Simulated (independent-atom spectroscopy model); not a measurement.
# Ca2Os2O7: what X-rays and electrons would show

Ahead of a measurement on Ca2Os2O7, estimate its core-loss edges, its attenuation of X-rays, its fluorescence spectrum and its thin-foil X-ray spectrum.

Method: independent atoms, textbook formulas over atomic cross sections; no chemical shifts or fine structure; level and line energies, yields and scattering factors come from tables; computed with independent-atom spectroscopy model, version 2.

## (1) Composition and density

| Property | Result |
| --- | --- |
| formula | Ca2Os2O7 |
| density | 6.978 g/cm³ (from a DFT-relaxed cell) |
| molar mass | 572.61 g/mol |
| atoms per volume | 80.7 per nm³ |

```
element  atoms (%)  mass (%)
     Ca       18.2      14.0
     Os       18.2      66.4
      O       63.6      19.6
```

## (2) Core-loss edges

Model: core-loss signal of a thin specimen = atoms x partial cross section (first Born, Dirac-Hartree-Slater continuum), each subshell from its own tabulated edge; single scattering, no white lines; K, p, d and f edges from 35 to 3200 eV, the lower partner alone where a pair is split widely.

Settings:

```json
{
  "elements": ["Ca", "Os", "O"],
  "counts": [2, 2, 7],
  "density": 6.978,
  "beam_energy": 300,
  "collection_angle": 20,
  "window": 100
}
```

Units: density in g/cm³, beam_energy in keV, collection_angle in mrad, window in eV.

The script writes no log. Its result record:

```text
{
  "status": "converged",
  "edge_element": ["Os", "Os", "Os", "Ca", "Os", "O", "Os", "Os"],
  "edge_name": ["O23", "N67", "N45", "L23", "N3", "K", "M5", "M3"],
  "edge_energy [eV]": [44.5, 50.7, 278.5, 346.2, 470.7, 532.0, 1960.0, 2457.0],
  "edge_cross_section [b]": [101330.0, 51393.0, 3502.1, 12426.0, 978.67, 1610.9, 260.91, 57.973],
  "edge_signal [% of strongest]": [100.0, 50.72, 3.4562, 12.263, 0.96586, 5.5644, 0.25749, 0.057214]
}
```

Spectrum (EELS); heights are relative areas.

```
Os O23 44.50       100 ################################
Os N67 50.70      50.7 #############################
Os N45 278.5      3.46 ###################
Ca L23 346.2      12.3 ########################
 Os N3 470.7     0.966 ##############
   O K 532.0      5.56 #####################
  Os M5 1960     0.257 #########
  Os M3 2457    0.0572 ###
```
(bars on a logarithmic scale, % of the strongest)

## (3) How far X-rays get

Model: mass attenuation by the mixture rule over the Elam, Ravel and Sieber tables (photoabsorption, coherent and incoherent scattering); narrow-beam half-value layer.

Settings:

```json
{
  "elements": ["Ca", "Os", "O"],
  "counts": [2, 2, 7],
  "density": 6.978,
  "photon_energy": [10.5, 13.4, 20, 59.54, 100, 122.1, 142.0, 356, 511, 661.7]
}
```

Units: density in g/cm³, photon_energy in keV.

The script writes no log. Its result record:

```text
{
  "status": "converged",
  "mass_attenuation [cm^2/g]": [73.767, 136.52, 48.754, 2.8435, 3.1867, 1.9329, 1.3319, 0.19764, 0.12121, 0.092669],
  "half_value_layer [mm]": [0.013466, 0.007276, 0.020374, 0.34933, 0.31171, 0.51391, 0.74582, 5.0259, 8.1953, 10.719],
  "photo_share [%]": [95.74, 98.197, 96.787, 85.097, 92.294, 89.434, 86.513, 50.627, 33.742, 24.234],
  "coherent_share [%]": [4.1618, 1.7426, 3.0165, 10.753, 4.0857, 4.7555, 5.2756, 6.6056, 5.4085, 4.2924],
  "incoherent_share [%]": [0.098639, 0.059881, 0.19681, 4.1505, 3.6206, 5.8107, 8.2115, 42.767, 60.85, 71.473]
}
```

With the share that passes 1 mm:

```csv
energy (keV),μ/ρ (cm²/g),μ (1/cm),half-value layer (mm),through 1 mm
10.50,73.8,515,0.0135,< 1e-13
13.40,137,953,0.00728,< 1e-13
20.00,48.8,340,0.0204,< 1e-13
59.54,2.84,19.8,0.349,0.14
100.0,3.19,22.2,0.312,0.11
122.1,1.93,13.5,0.514,0.26
142.0,1.33,9.29,0.746,0.39
356.0,0.198,1.38,5.03,0.87
511.0,0.121,0.846,8.20,0.92
661.7,0.0927,0.647,10.7,0.94
```

## (4) X-ray fluorescence of a thick sample

Model: primary fluorescence of a thick sample under monochromatic X-rays (Sherman equation, cascade cross sections of xraylib); no secondary enhancement or detector response; lines over 1 keV and 0.3 percent, close pairs merged; depth is the 1/e depth of the way in and out.

Settings:

```json
{
  "elements": ["Ca", "Os", "O"],
  "counts": [2, 2, 7],
  "density": 6.978,
  "photon_energy": 22.163,
  "incidence_angle": 45,
  "take_off_angle": 45
}
```

Units: density in g/cm³, photon_energy in keV, incidence_angle in degrees, take_off_angle in degrees.

The script writes no log. Its result record:

```text
{
  "status": "converged",
  "line_element": ["Os", "Os", "Ca", "Os", "Os", "Os", "Os", "Os", "Os", "Os", "Os", "Os", "Os"],
  "line_name": ["Ma1+2", "Mb", "Ka1+2", "Ll", "La1+2", "Ln", "Lb4", "Lb6", "Lb1", "Lb3", "Lb2+15", "Lg1", "Lg2+3"],
  "line_energy [keV]": [1.9089, 1.977, 3.6905, 7.8224, 8.9036, 9.3365, 10.176, 10.217, 10.354, 10.511, 10.596, 12.096, 12.466],
  "line_intensity [% of strongest]": [2.2273, 0.6211, 0.81959, 3.7099, 100.0, 1.8255, 10.891, 1.4954, 81.685, 13.946, 24.803, 11.661, 4.0426],
  "line_depth [um]": [0.97665, 0.80711, 1.1208, 5.2137, 6.7582, 7.3967, 8.6461, 8.7072, 8.9128, 9.1464, 9.2738, 6.6734, 5.6398]
}
```

Spectrum (XRF); heights are relative areas.

```
 Os Mα1+2 1.909      2.23 #
    Os Mβ 1.977     0.621 
 Ca Kα1+2 3.690     0.820 
    Os Lℓ 7.822      3.71 #
 Os Lα1+2 8.904       100 ################################
    Os Lη 9.336      1.83 #
   Os Lβ4 10.18      10.9 ###
   Os Lβ6 10.22      1.50 
   Os Lβ1 10.35      81.7 ##########################
   Os Lβ3 10.51      13.9 ####
Os Lβ2+15 10.60      24.8 ########
   Os Lγ1 12.10      11.7 ####
 Os Lγ2+3 12.47      4.04 #
```
(% of the strongest)

## (5) X-ray lines from a thin foil

Model: thin-foil X-ray emission: photons = atoms x relativistic binary-encounter-Bethe cross section (averaged denominator) with Coster-Kronig feeding x tabulated yield and branching; no absorption or detector response; main K, L (from Ca) and M (from Gd) lines over 0.5 percent, close pairs merged.

Settings:

```json
{
  "elements": ["Ca", "Os", "O"],
  "counts": [2, 2, 7],
  "density": 6.978,
  "beam_energy": 200.0,
  "range_end": 20
}
```

Units: density in g/cm³, beam_energy in keV, range_end in keV.

The script writes no log. Its result record:

```text
{
  "status": "converged",
  "line_element": ["Ca", "Ca", "Ca", "O", "Os", "Os", "Ca", "Ca", "Os", "Os", "Os", "Os", "Os", "Os", "Os", "Os", "Os", "Os"],
  "line_name": ["Ll", "Ln", "Lb3+4", "Ka1+2", "Ma1+2", "Mb", "Ka1+2", "Kb1+3", "Ll", "La1+2", "Ln", "Lb4", "Lb6", "Lb1", "Lb3", "Lb2+15", "Lg1", "Lg2+3"],
  "line_energy [keV]": [0.3027, 0.3063, 0.4124, 0.5249, 1.9089, 1.977, 3.6905, 4.0127, 7.8224, 8.9036, 9.3365, 10.176, 10.217, 10.354, 10.511, 10.596, 12.096, 12.466],
  "line_intensity [% of strongest]": [5.0867, 2.5277, 1.4932, 100.0, 90.641, 27.605, 56.083, 7.0473, 2.7059, 56.267, 0.61219, 3.3384, 0.6531, 22.734, 4.0412, 10.17, 4.3345, 1.8998]
}
```

Spectrum (EDX); heights are relative areas.

```
   Ca Lℓ 0.3027      5.09 ##
   Ca Lη 0.3063      2.53 #
Ca Lβ3+4 0.4124      1.49 
 O Kα1+2 0.5249       100 ################################
 Os Mα1+2 1.909      90.6 #############################
    Os Mβ 1.977      27.6 #########
 Ca Kα1+2 3.690      56.1 ##################
 Ca Kβ1+3 4.013      7.05 ##
    Os Lℓ 7.822      2.71 #
 Os Lα1+2 8.904      56.3 ##################
    Os Lη 9.336     0.612 
   Os Lβ4 10.18      3.34 #
   Os Lβ6 10.22     0.653 
   Os Lβ1 10.35      22.7 #######
   Os Lβ3 10.51      4.04 #
Os Lβ2+15 10.60      10.2 ###
   Os Lγ1 12.10      4.33 #
 Os Lγ2+3 12.47      1.90 #
```
(% of the strongest)

## (6) Summary of results

```
                               quantity                value
                    strongest loss edge     Os O23, 44.50 eV
half-value layer at 10.50 and 661.7 keV   0.0135 and 10.7 mm
            strongest fluorescence line  Os Lα1+2, 8.904 keV
                     depth of that line              6.76 μm
               strongest thin-foil line  O Kα1+2, 0.5249 keV
```

What this shows: The strongest feature of the loss spectrum is Os O23 at 44.50 eV. With 18 % of the atoms, Os carries 90 % of the listed signal. Absorption leads at 356.0 keV and Compton scattering from 511.0 keV on. μ/ρ rises across an edge between 10.5 and 13.4 keV, and between 59.54 and 100 keV. The strongest feature of the fluorescence is Os Lα1+2 at 8.904 keV. With 18 % of the atoms, Os carries over 99 % of the listed signal. Os Lβ1 follows closely at 82 %. O shows nothing within the model's range and threshold. The strongest feature of the thin-foil spectrum is O Kα1+2 at 0.5249 keV. With 18 % of the atoms, Os carries 57 % of the listed signal. Os Mα1+2 follows closely at 91 %. Independent atoms give no chemical shifts, near-edge structure or detector effects.
